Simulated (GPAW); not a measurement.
Input of a GPAW 26.7.0 run:

Contents of run.py:

```python
from ase import Atoms
from ase.filters import FrechetCellFilter
from ase.io import write
from ase.optimize import BFGS
from gpaw import GPAW, PW, setup_paths

setup_paths.insert(0, '.')

atoms = Atoms(['As', 'As', 'As', 'As', 'S', 'S'],
              cell=[[-3.50648, 3.50648, 2.485919],
                    [3.50648, -3.50648, 2.485919],
                    [3.50648, 3.50648, -2.485919]],
              scaled_positions=[[0.875, 0.125, 0.25],
                                [0.875, 0.625, 0.75],
                                [0.375, 0.125, 0.25],
                                [0.875, 0.125, 0.75],
                                [0.25, 0.75, 0.5],
                                [0.5, 0.5, 0.0]],
              pbc=True)

calc = GPAW(mode=PW(600),
            xc='PBEsol',
            kpts={'size': (5, 5, 5), 'gamma': True},
            occupations={'name': 'fermi-dirac', 'width': 0.05},
            nbands=30,
            convergence={'density': 1e-05, 'forces': 0.0001},
            maxiter=150,
            txt='gpaw.txt')
atoms.calc = calc
opt = BFGS(FrechetCellFilter(atoms), trajectory='relax.traj', logfile='-')
done = opt.run(fmax=0.02, steps=60)
calc.write('gs.gpw')
write('result.traj', atoms)
print('Converged:', done)
print('Cell:', atoms.cell.cellpar().round(4))
print('Volume:', round(atoms.get_volume(), 4))
print(atoms.get_scaled_positions().round(5))
```

Potentials or basis: PAW data sets generated in the run's folder for this functional, pw.

Run with:

```console
$ gpaw-setup -f PBEsol As S
$ OMP_NUM_THREADS=1 python run.py
```

Question: Predict the space group after relaxing (to 0.05 Å).

Answer: I4_1/amd (No. 141).

Question: Estimate the relaxed cell.

Answer: a = 5.468 Å, b = 5.468 Å, c = 5.468 Å, α = 101.82°, β = 101.82°, γ = 126.17°.

Question: Predict the band gap on the k mesh.

Answer: 0.07 eV, indirect (least direct gap 0.35 eV).

Question: Predict the relaxed volume.

Answer: 19.61 Å³/atom.

Step by step:
```csv
step,energy change (eV),largest force (eV/Å),pressure (GPa),volume (Å³)
1,0.0000,0.0000,-3.11,122.26
2,-0.0064,0.0000,-2.90,121.92
3,-0.0459,0.0001,0.18,117.38
4,-0.0462,0.0001,0.03,117.57
5,-0.0464,0.0000,-0.07,117.69
6,-0.0473,0.0001,-0.24,117.88
7,-0.0481,0.0001,-0.28,117.88
8,-0.0485,0.0002,-0.16,117.66
```

Caveat: the real-space grid changes only in steps as the cell moves; an odd mesh through Γ misses points on the zone boundary, where band edges often lie. As with any semilocal functional, this PBEsol gap is likely too small.

Run time: the PBEsol cell relaxation behind this (6 atoms in its input) took 4.6 min on one thread of Arm Neoverse V1. The host was shared with other jobs, which can slow a run.
